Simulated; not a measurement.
# MgBeS3: from a guess to a relaxed structure, part 2 of 2

Where does this trial cell of MgBeS3 go when cell and atoms are let free?

DFT PBE, scalar-relativistic, plane waves, PAW. Earlier steps stand in the parts before.

## (4) Changed: dispersion d3bjatm

Contents of input.yaml:

```yaml
crystal:
  lattice:
    - [4.64914736, 0.0, 0.0]
    - [0.0, 4.64914736, 0.0]
    - [0.0, 0.0, 4.64914736]
  atoms:
    - { symbol: Mg, position: [0.5, 0.5, 0.5] }
    - { symbol: Be, position: [0.0, 0.0, 0.0] }
    - { symbol: S, position: [0.0, 0.5, 0.5] }
    - { symbol: S, position: [0.5, 0.5, 0.0] }
    - { symbol: S, position: [0.5, 0.0, 0.5] }
basis:
  ecutwfc: 420
kpoints:
  mp_grid: { grid: [8, 8, 8] }
hamiltonian:
  xc: pbe
  dispersion: d3bjatm
scf:
  occupations: { method: gaussian, width: 0.1 }
output:
  forces: true
  eigenvalues: true
  stress: true
relax:
  adjacent_minimum: "off"
  f_tol: 0.01
  max_steps: 80
  cell: { stress_tol: 0.05 }
```

Launch:

```console
> dft run input.yaml --threads 1 --pin off --max-ram 2560MiB --backend cpu --events-out ev --progress --plain --runs-dir out
```

The program printed (excerpt; [...] marks lines left out):

```text
Warning: RAYON_NUM_THREADS=1 ignored (pool sized by the plan → 1); use --threads N
[...]
Pseudopotentials: kind: paw
Pseudopotential: Mg, paw, valence charge 10, recommended cutoff 420 eV (normal), Mg.paw
Pseudopotential: Be, paw, valence charge 2, recommended cutoff 420 eV (normal), Be.paw
Pseudopotential: S, paw, valence charge 6, recommended cutoff 420 eV (normal), S.paw
Functional definition: PBE
[...]
Crystal: 5 atoms, lattice volume = 100.489 Å³
Basis set: ecut = 420 eV, 1935 PW (Γ), exchange–correlation on 64×64×64 points (8 copies of the dense FFT grid, shifted against one another)
Bands: 20, of which v1, the nominal top of the filled ones, is band 15 counted from 1 (14 counted from 0)
Symmetry: 48 space group operations
Space group: Pm-3m (ITA 221), of the structure as read, at distance tolerance 4.6e-5 Å
k-points: 35 of 512
[...]
SCF iter   1: F=—  HF=-4720.783674 eV  |F-HF|=—  |Δ(HF+E_count)|=         —  Δρ=4.31e-3  dr2=5.97e-2  ethr=1.77e-3  ⟨swp⟩=7.1  Hψ=3682  notcnv=0
[...]
WARN: dispersion: an atom stands within reach of a switch of its C6 between two reference coordination numbers of its element: through that C6 alone, e_disp changes by 0.025 eV or more while the distances to its neighbours run over a stretch of 0.05 Å that contains this geometry (sites [...]
        0.000000       0.010207      -0.000000
       -0.000000      -0.000000       0.010207
  P = ⅓ Tr σ = 0.0102 GPa (0.102 kbar)
--- Band table (eV; the first three rows and the last of 35) ---
  k-point 0: bands = ["-69.7258", "-36.4882", "-36.4882", "-36.4882", "-9.0179", "-6.8980", "-6.8980", "0.1398", "0.1398", "0.1398", "2.9217", "3.4173", "3.4173", "3.4173", "3.9241", "3.9241", "3.9241", "8.5742", "8.5742", "8.5742"]
[...]
--- Relaxed structure (3 steps of the walk, 3 accepted, 1 SCFs on fresh bases) ---
  F+E_penalty+E_count = -4720.79611413 eV   max|allowed force component| = 4.585e-30 eV/Å   (the final SCF, on the basis selected at the relaxed cell)
  cell:  # Å, volume = 104.2299 Å³
    - [4.70613231182313, 1.4123486258839729e-33, -1.925929944387236e-34]
    - [1.4123486258839729e-33, 4.70613231182313, -6.419766481290785e-35]
    - [-1.925929944387236e-34, -6.419766481290785e-35, 4.70613231182313]
  atoms:
    - { symbol: Mg, position: [0.5, 0.5, 0.5] }
    - { symbol: Be, position: [-3.7973323823499775e-36, 1.5426662806069426e-36, 2.4164842437665363e-36] }
    - { symbol: S, position: [1.380848139187223e-36, 0.5, 0.5] }
    - { symbol: S, position: [0.5, 0.5, -8.198785827067539e-37] }
    - { symbol: S, position: [0.5, -2.502787252434436e-36, 0.5] }
```

It took 14 s on 1 thread of Arm Neoverse V2, shared host; peak memory 0.37 GiB.

| run | ending | energy change | pressure (GPa) | gap (eV) | force (eV/Å) | cycles | time |
| --- | --- | --- | --- | --- | --- | --- | --- |
| step 3 | converged | 0 | 0.0 | 0.00 | 0.00 | - | 17 s |
| variant | converged | -299.6 meV/atom (offset of the dispersion model) | 0.0 | 0.00 | 0.00 | - | 14 s |

Changing the dispersion term moves the energy by -299.6 meV/atom, and the final volume goes from 106.74 to 104.23 Å³. The dispersion term adds attraction between atoms.

## (5) Relaxation repeated from the relaxed cell

Contents of input.yaml:

```yaml
crystal:
  lattice:
    - [4.743675737, 0.0, 0.0]
    - [0.0, 4.743675737, 0.0]
    - [0.0, 0.0, 4.743675737]
  atoms:
    - { symbol: Mg, position: [0.5, 0.5, 0.5] }
    - { symbol: Be, position: [0.0, 0.0, 0.0] }
    - { symbol: S, position: [0.0, 0.5, 0.5] }
    - { symbol: S, position: [0.5, 0.5, 0.0] }
    - { symbol: S, position: [0.5, 0.0, 0.5] }
basis:
  ecutwfc: 420
kpoints:
  mp_grid: { grid: [8, 8, 8] }
hamiltonian:
  xc: pbe
scf:
  occupations: { method: gaussian, width: 0.1 }
output:
  forces: true
  stress: true
  eigenvalues: true
  write_density: true
  write_potential: true
  elf: true
  volumetric_format: npy
relax:
  adjacent_minimum: "off"
  f_tol: 0.01
  max_steps: 80
  cell: { stress_tol: 0.05 }
```

Launch:

```console
> dft run input.yaml --threads 1 --pin off --max-ram 2560MiB --backend cpu --events-out ev --progress --plain --runs-dir out
```

The program printed:

```text
Warning: RAYON_NUM_THREADS=1 ignored (pool sized by the plan → 1); use --threads N
[... 10 set-up lines as earlier in the session ...]
Crystal: 5 atoms, lattice volume = 106.744 Å³
Basis set: ecut = 420 eV, 2103 PW (Γ), exchange–correlation on 64×64×64 points (8 copies of the dense FFT grid, shifted against one another)
Bands: 20, of which v1, the nominal top of the filled ones, is band 15 counted from 1 (14 counted from 0)
[... 1 set-up line as earlier in the session ...]
Space group: Pm-3m (ITA 221), of the structure as read, at distance tolerance 4.7e-5 Å
k-points: 35 of 512
[... 10 set-up lines as earlier in the session ...]
SCF iter   1: F=—  HF=-4719.314676 eV  |F-HF|=—  |Δ(HF+E_count)|=         —  Δρ=4.93e-3  dr2=8.74e-2  ethr=1.77e-3  ⟨swp⟩=7.3  Hψ=3695  notcnv=0
preconditioner: auto → Kerker (q_TF=auto, 2.208 Å⁻¹)  [metal: Δε(μ)=0.005 eV  Ē_g=7.120 eV  σ=0.100 eV  W_gap=0.03  n_scr=18 (ndim 8)  ℏωp=16.9 eV  f_vac=0.000  D(μ)=6.29/eV (n_scr^D=80)]
SCF iter   2: F=—  HF=-4719.303265 eV  |F-HF|=—  |Δ(HF+E_count)|=   1.14e-2  Δρ=2.98e-3  dr2=3.18e-2  ethr=2.91e-4  ⟨swp⟩=1.0  Hψ=980  notcnv=0
SCF iter   3: F=—  HF=-4719.298134 eV  |F-HF|=—  |Δ(HF+E_count)|=   5.13e-3  Δρ=5.03e-4  dr2=8.28e-4  ethr=1.06e-4  ⟨swp⟩=1.3  Hψ=708  notcnv=0
SCF iter   4: F=—  HF=-4719.298043 eV  |F-HF|=—  |Δ(HF+E_count)|=   9.02e-5  Δρ=9.98e-5  dr2=1.29e-5  ethr=2.76e-6  ⟨swp⟩=1.2  Hψ=707  notcnv=0
SCF iter   5: F=—  HF=-4719.298131 eV  |F-HF|=—  |Δ(HF+E_count)|=   8.72e-5  Δρ=3.81e-5  dr2=2.29e-6  ethr=4.29e-8  ⟨swp⟩=2.0  Hψ=1219  notcnv=0
SCF iter   6: F=—  HF=-4719.298130 eV  |F-HF|=—  |Δ(HF+E_count)|=   3.41e-7  Δρ=1.36e-5  dr2=5.00e-7  ethr=7.62e-9  ⟨swp⟩=2.3  Hψ=1119  notcnv=0
SCF iter   7: F=-4719.298130 eV  HF=-4719.298130 eV  |F-HF|=3.02e-10  |Δ(HF+E_count)|=   2.13e-8  Δρ=1.41e-6  dr2=2.70e-9  ethr=3.33e-10  ⟨swp⟩=7.3  Hψ=4244  notcnv=0
SCF 1 converged in 7 iterations: F = -4719.298130 eV  dr2 = 2.70e-9
relax step   1: F+E_penalty+E_count = -4719.29813024 eV  Δ(F+E_penalty+E_count) = +0.000e0 eV  max|allowed force component| = 2.953e-29 eV/Å  Δτ_max = 0.0000 Å  P = +0.003 GPa  Ω = 106.744 Å³  (7 SCF iters, dr2 threshold 1.00e-7 eV, accepted)
[... 2 set-up lines as earlier in the session ...]
iter 1 solved again at ethr=4.02e-7 eV; its pass at ethr=3.10e-3 eV (dr2=1.21e-4 eV) is discarded
SCF iter   1: F=—  HF=-4719.298044 eV  |F-HF|=—  |Δ(HF+E_count)|=         —  Δρ=8.78e-6  dr2=7.76e-8  ethr=4.02e-7  ⟨swp⟩=3.2  Hψ=5519  notcnv=0
eigensolver tolerance schedule: the retry pair's looser diagonalisation over-reported the residual by 1553.89 of it (diagonalisation noise at 0.25 of the residual, at the tolerance the schedule requests for it); recorded, not acted on — ethr = c·dr2/N_el stays at c = 1.0e-1
preconditioner: auto → Kerker (q_TF=auto, 2.208 Å⁻¹)  [metal: Δε(μ)=0.017 eV  Ē_g=7.013 eV  σ=0.100 eV  W_gap=0.10  n_scr=18 (ndim 8)  ℏωp=16.9 eV  f_vac=0.000  D(μ)=6.32/eV (n_scr^D=80)]
SCF iter   2: F=—  HF=-4719.298130 eV  |F-HF|=—  |Δ(HF+E_count)|=   8.59e-5  Δρ=4.36e-6  dr2=1.96e-8  ethr=2.59e-10  ⟨swp⟩=3.0  Hψ=1614  notcnv=0
SCF iter   3: F=—  HF=-4719.298130 eV  |F-HF|=—  |Δ(HF+E_count)|=   1.28e-9  Δρ=2.92e-6  dr2=1.04e-8  ethr=6.52e-11  ⟨swp⟩=1.1  Hψ=713  notcnv=0
SCF iter   4: F=—  HF=-4719.298130 eV  |F-HF|=—  |Δ(HF+E_count)|=  4.55e-11  Δρ=1.84e-6  dr2=4.50e-9  ethr=3.47e-11  ⟨swp⟩=1.1  Hψ=740  notcnv=0
SCF iter   5: F=—  HF=-4719.298130 eV  |F-HF|=—  |Δ(HF+E_count)|=  1.78e-10  Δρ=6.13e-7  dr2=5.27e-10  ethr=1.50e-11  ⟨swp⟩=2.3  Hψ=1212  notcnv=0
SCF iter   6: F=—  HF=-4719.298130 eV  |F-HF|=—  |Δ(HF+E_count)|=  1.27e-11  Δρ=5.72e-7  dr2=4.04e-10  ethr=1.76e-12  ⟨swp⟩=1.0  Hψ=700  notcnv=0
SCF iter   7: F=—  HF=-4719.298130 eV  |F-HF|=—  |Δ(HF+E_count)|=  7.28e-12  Δρ=4.37e-7  dr2=2.30e-10  ethr=1.35e-12  ⟨swp⟩=1.0  Hψ=700  notcnv=0
SCF iter   8: F=-4719.298130 eV  HF=-4719.298130 eV  |F-HF|=1.64e-11  |Δ(HF+E_count)|=  1.64e-11  Δρ=1.98e-7  dr2=4.67e-11  ethr=1.00e-12  ⟨swp⟩=4.4  Hψ=3458  notcnv=0
SCF 2 converged in 8 iterations: F = -4719.298130 eV  dr2 = 4.67e-11
relax step   2: F+E_penalty+E_count = -4719.29813024 eV  Δ(F+E_penalty+E_count) = -6.894e-10 eV  max|allowed force component| = 1.069e-29 eV/Å  Δτ_max = 0.0000 Å  P = +0.003 GPa  Ω = 106.744 Å³  stress off target by 2.61e-3 GPa  SCF on the basis re-selected at this cell (its energy is not comparable with the rows above)  (8 SCF iters)
basis re-selected at this cell: Δ(F+E_penalty+E_count) = -6.894e-10 eV, ΔP = +0.000 GPa vs the last step (what re-selecting the basis moved, of the pressure what is left beyond the Pulay correction that the steps carried, after the strain that the cell walked since its last selection, with what the two solves' SCF thresholds leave and, on support functions, any second-order correction that the steps lacked; it is no measure of the basis error at this ecutwfc). This SCF's stress stands 2.61e-3 GPa from its target on what of the cell is left free (relax.cell.stress_tol is 5.00e-2 GPa) and its largest allowed force component is 1.07e-29 eV/Å (relax.f_tol is 1.00e-2 eV/Å): within both
SCF converged after 8 iterations
Free energy (F): -4719.298130 eV
Harris-Foulkes:  -4719.298130 eV  (|F-HF|=1.64e-11)
Internal energy: -4719.266536 eV  (E = F + TS)
E sigma→0 (E₀):  -4719.282333 eV
Entropy (-TS):   -0.031595 eV (-6.319 meV/atom)
Fermi energy:    3.730353 eV
--- Per-component energies (eV) ---
  E_band       = -379.988998
  E_kinetic    = 404.194428
  E_local      = -2495.295085  (includes V_loc(G=0)·N_el)
  E_nonlocal   = 185.822682
  E_hartree    = 939.469434
  E_xc         = -333.600722
  E_vxc        = -311.989247  (∫ρ·V_xc dr)
  E_paw        = -2151.171598  (= ΣΔE_a)
  E_vpaw       = -41.660542  (= ΣTr[D̂ρ^β])
  E_aug_tail   = -0.000002  (compensation charges beyond the density's cutoff)
  E_ewald      = -1268.685673
  E_smearing   = -0.031595  (= −TS)
  E_closure    = -0.000000  (closes the sum)
  Σ components = -4719.298130   (vs F -4719.298130, Δ=0.00e0)
--- Forces (eV/Å), atoms counted from 1 ---
  atom   1  Mg     0.00000000    -0.00000000    -0.00000000
  atom   2  Be    -0.00000000     0.00000000     0.00000000
  atom   3  S      0.00000000     0.00000000     0.00000000
  atom   4  S      0.00000000    -0.00000000     0.00000000
  atom   5  S     -0.00000000    -0.00000000     0.00000000
  max |Σ_I F_I| component: 2.02e-29 eV/Å
--- Stress (GPa, compression-positive) ---
        0.002610       0.000000       0.000000
        0.000000       0.002610       0.000000
        0.000000       0.000000       0.002610
  P = ⅓ Tr σ = 0.0026 GPa (0.026 kbar)
--- Band table (eV; the first three rows and the last of 35) ---
  k-point 0: bands = ["-70.0045", "-36.7659", "-36.7659", "-36.7659", "-9.1290", "-7.1083", "-7.1083", "0.0112", "0.0112", "0.0112", "2.6875", "3.2016", "3.2016", "3.2016", "3.6852", "3.6852", "3.6852", "8.2681", "8.2681", "8.2681"]
  k-point 1: bands = ["-70.0045", "-36.7660", "-36.7659", "-36.7659", "-9.0736", "-7.1912", "-7.1032", "0.0529", "0.0741", "0.0741", "2.6230", "3.1042", "3.1042", "3.1144", "3.6228", "3.6228", "3.7029", "7.9732", "8.1158", "8.1158"]
  k-point 2: bands = ["-70.0045", "-36.7662", "-36.7659", "-36.7659", "-8.9166", "-7.4137", "-7.0909", "0.2023", "0.2504", "0.2504", "2.2412", "2.7524", "2.7524", "2.9181", "3.5969", "3.5969", "4.0308", "7.3318", "7.8192", "7.8192"]
  k-point 34: bands = ["-70.0045", "-36.7664", "-36.7664", "-36.7664", "-7.7119", "-7.7119", "-7.7119", "-1.7545", "0.2279", "0.2279", "0.2279", "2.5613", "3.3693", "3.3693", "4.5240", "4.5240", "4.5240", "8.3648", "8.3648", "8.3648"]
--- Relaxed structure (1 steps of the walk, 1 accepted, 1 SCFs on fresh bases) ---
  F+E_penalty+E_count = -4719.29813024 eV   max|allowed force component| = 1.069e-29 eV/Å   (the final SCF, on the basis selected at the relaxed cell)
  cell:  # Å, volume = 106.7444 Å³
    - [4.743675737, 0.0, 0.0]
    - [0.0, 4.743675737, 0.0]
    - [0.0, 0.0, 4.743675737]
  atoms:
    - { symbol: Mg, position: [0.5, 0.5, 0.5] }
    - { symbol: Be, position: [0.0, 0.0, 0.0] }
    - { symbol: S, position: [0.0, 0.5, 0.5] }
    - { symbol: S, position: [0.5, 0.5, 0.0] }
    - { symbol: S, position: [0.5, 0.0, 0.5] }
```

It took 8.5 s on 1 thread of Arm Neoverse V2, shared host; peak memory 0.37 GiB.

The steps of the relaxation:

| step | E - E(step 1) (eV/cell) | largest force component (eV/Å) | pressure (GPa) | volume (Å³) |
| --- | --- | --- | --- | --- |
| 1 | 0.0000 | 0.0000 | 0.00 | 106.74 |
| 2 | 0.0000 | 0.0000 | 0.00 | 106.74 |

Step 1 is the start. Step 2 repeats the geometry before it on a plane-wave basis chosen anew for that cell, so its energy need not be comparable with the rows above.

|  | before | after | change |
| --- | --- | --- | --- |
| a (Å) | 4.744 | 4.744 | 0.0 % |
| b (Å) | 4.744 | 4.744 | 0.0 % |
| c (Å) | 4.744 | 4.744 | 0.0 % |
| volume (Å³/atom) | 21.35 | 21.35 | 0.0 % |
| shortest distance (Å) | 2.372 | 2.372 | 0.0 % |
| space group (0.01 Å) | Pm-3m | Pm-3m | same |

The run keeps the 48 symmetry operations of the start, so it could not have lowered the symmetry.

Density in a lattice plane of the grid's cell (edges 4.74 and 4.74 Å, at 0.500 of the third edge), which holds Mg and S.

Values in e/Å³, 12 rows by 12 columns:
```
 0.03  0.04  0.07  0.21  0.67  1.16  1.04  1.16  0.67  0.21  0.07  0.04
 0.07  0.07  0.07  0.14  0.37  0.79  1.03  0.79  0.37  0.14  0.07  0.07
 0.25  0.21  0.14  0.12  0.18  0.31  0.40  0.31  0.18  0.12  0.14  0.21
 0.80  0.67  0.37  0.18  0.13  0.20  0.32  0.20  0.13  0.18  0.37  0.67
 0.88  1.16  0.79  0.31  0.20  2.59  9.62  2.59  0.20  0.31  0.79  1.16
-0.02  1.04  1.03  0.40  0.32  9.62 31.42  9.62  0.32  0.40  1.03  1.04
 0.88  1.16  0.79  0.31  0.20  2.59  9.62  2.59  0.20  0.31  0.79  1.16
 0.80  0.67  0.37  0.18  0.13  0.20  0.32  0.20  0.13  0.18  0.37  0.67
 0.25  0.21  0.14  0.12  0.18  0.31  0.40  0.31  0.18  0.12  0.14  0.21
 0.07  0.07  0.07  0.14  0.37  0.79  1.03  0.79  0.37  0.14  0.07  0.07
 0.03  0.04  0.07  0.21  0.67  1.16  1.04  1.16  0.67  0.21  0.07  0.04
 0.02  0.03  0.07  0.25  0.80  0.88 -0.02  0.88  0.80  0.25  0.07  0.03
```
Columns run along the first of these edges and rows up along the second, over one cell in 12 and 12 even steps from the bottom left corner. Atoms in the plane (fractional): Mg at (0.50, 0.50), S at (0.00, 0.50), S at (0.50, 0.00).

ELF in the same plane.

Ten even steps from '0' (0.01) to '9' (0.92):
```
000024789862126898742000
000013689987778998631000
111011468999999986411011
443211247899999874211234
776531113677777631113567
888864211111111111246888
889987410001110001478998
568999620133433102699986
026999720243234202799962
005999720342124302799950
026999720243234202799962
568999620133433102699986
889987410001110001478998
888864211111111111246888
776531113677777631113567
443211247899999874211234
111011468999999986411011
000013689987778998631000
000024789862126898742000
000025788730003788752000
```
Columns run along the first of these edges and rows up along the second, over one cell in 24 and 20 even steps from the bottom left corner. Atoms in the plane (fractional): Mg at (0.50, 0.50), S at (0.00, 0.50), S at (0.50, 0.00).

Both are smooth fields of the valence electrons: close to the nuclei they are not physical.

The highest ELF values outside the cores: 0.92 on the S–Mg line, 1.0 Å from S; 0.63 in the shell around Be, 0.9 Å from Be.

## (6) A run with other settings

input.yaml, as its differences from that of step 5:

```diff
@@ -17,16 +17,9 @@
   xc: pbe
+  hubbard: { sites: [{ species: S, l: p, u_eff: -5.0 }] }
 scf:
   occupations: { method: gaussian, width: 0.1 }
+  max_iter: 100
 output:
   forces: true
+  eigenvalues: true
   stress: true
-  eigenvalues: true
-  write_density: true
-  write_potential: true
-  elf: true
-  volumetric_format: npy
-relax:
-  adjacent_minimum: "off"
-  f_tol: 0.01
-  max_steps: 80
-  cell: { stress_tol: 0.05 }
```

Launch:

```console
> dft run input.yaml --threads 1 --pin off --max-ram 2560MiB --backend cpu --events-out ev --progress --plain --runs-dir out
```

The program printed (excerpt; [...] marks lines left out):

```text
Warning: RAYON_NUM_THREADS=1 ignored (pool sized by the plan → 1); use --threads N
Mg: projections on atomic orbitals take those of the free atom [He] 2s2 2p6 3s2, of charge +0.00 (hamiltonian.pseudopotentials.projection_atoms); the dataset's partial waves leave at most 2.0e-8 of an orbital's norm unspanned inside its sphere
Be: projections on atomic orbitals take those of the free atom [He] 2s2, of charge +0.00 (hamiltonian.pseudopotentials.projection_atoms); the dataset's partial waves leave at most 1.1e-9 of an orbital's norm unspanned inside its sphere
S: projections on atomic orbitals take those of the free atom [Ne] 3s2 3p4, of charge +0.00 (hamiltonian.pseudopotentials.projection_atoms); the dataset's partial waves leave at most 1.6e-7 of an orbital's norm unspanned inside its sphere
[...]
[... 2 set-up lines as earlier in the session ...]
[...]
SCF converged after 9 iterations
Free energy (F): -4726.627197 eV
[...]
E sigma→0 (E₀):  -4726.606647 eV
Entropy (-TS):   -0.041098 eV (-8.220 meV/atom)
Fermi energy:    4.703276 eV
[...]
--- Forces (eV/Å), atoms counted from 1 ---
  atom   1  Mg     0.00000000     0.00000000     0.00000000
  atom   2  Be    -0.00000000    -0.00000000    -0.00000000
  atom   3  S      0.00000000     0.00000000    -0.00000000
  atom   4  S      0.00000000     0.00000000     0.00000000
  atom   5  S     -0.00000000    -0.00000000     0.00000000
[...]
--- Stress (GPa, compression-positive) ---
        1.003284      -0.000000       0.000000
       -0.000000       1.003284       0.000000
        0.000000       0.000000       1.003284
  P = ⅓ Tr σ = 1.0033 GPa (10.033 kbar)
--- Band table (eV; the first three rows and the last of 35) ---
  k-point 0: bands = ["-70.1011", "-36.8580", "-36.8580", "-36.8580", "-9.4907", "-7.5220", "-7.5220", "1.1761", "1.1761", "1.1761", "3.0810", "4.1465", "4.1465", "4.1465", "4.7754", "4.7754", "4.7754", "8.3497", "8.7632", "8.7632"]
[...]
Occupation matrices written to <dir>
```

It took 5.9 s on 1 thread of Arm Neoverse V2, shared host; peak memory 0.39 GiB.

## (7) Can this result be trusted?

The run converged and reported no error. Convergence says nothing about whether the input makes sense.

The suspect setting: hamiltonian.hubbard.sites is [{species: S, l: p, u_eff: -5.0}]. The Hubbard parameter is far from any physical value.

To undo it: delete hamiltonian.hubbard.sites.

| run | ending | energy change | pressure (GPa) | gap (eV) | force (eV/Å) | cycles | time |
| --- | --- | --- | --- | --- | --- | --- | --- |
| step 5 | converged | 0 | 0.0 | 0.00 | 0.00 | - | 8.5 s |
| altered | converged | -1.47 eV/atom (U changed: no physical gain or loss) | 1.0 | 0.00 | 0.00 | 9 | 5.9 s |

Changing the Hubbard U moves the energy by -1.47 eV/atom, and the pressure goes from 0.0 to 1.0 GPa. The U term adds an energy of its own, so the shift says nothing about which run is better.

## (8) Results

This closing draws on all 2 parts. Changes of volume or cell count from the first structure of part 1.

```
                              quantity                                                                      value
symmetry at the end (tolerance 0.05 Å)                                                space group Pm-3m (No. 221)
                     conventional cell  a = 4.744 Å, b = 4.744 Å, c = 4.744 Å, α = 90.00°, β = 90.00°, γ = 90.00°
                                volume                                                              21.35 Å³/atom
              energy over the elements                                                              +0.69 eV/atom
                       gap on the mesh                                                               none (metal)
```

What this shows: The space group Pm-3m (No. 221) is kept, and the volume per atom grows by 6.2 % from the first guess. With a positive formation energy it can't be a ground state. No finished test with a distortion of lower symmetry is shown, so the end may be a saddle point. The final runs have no spin polarisation, so no magnetic state was tried and one may lie lower.
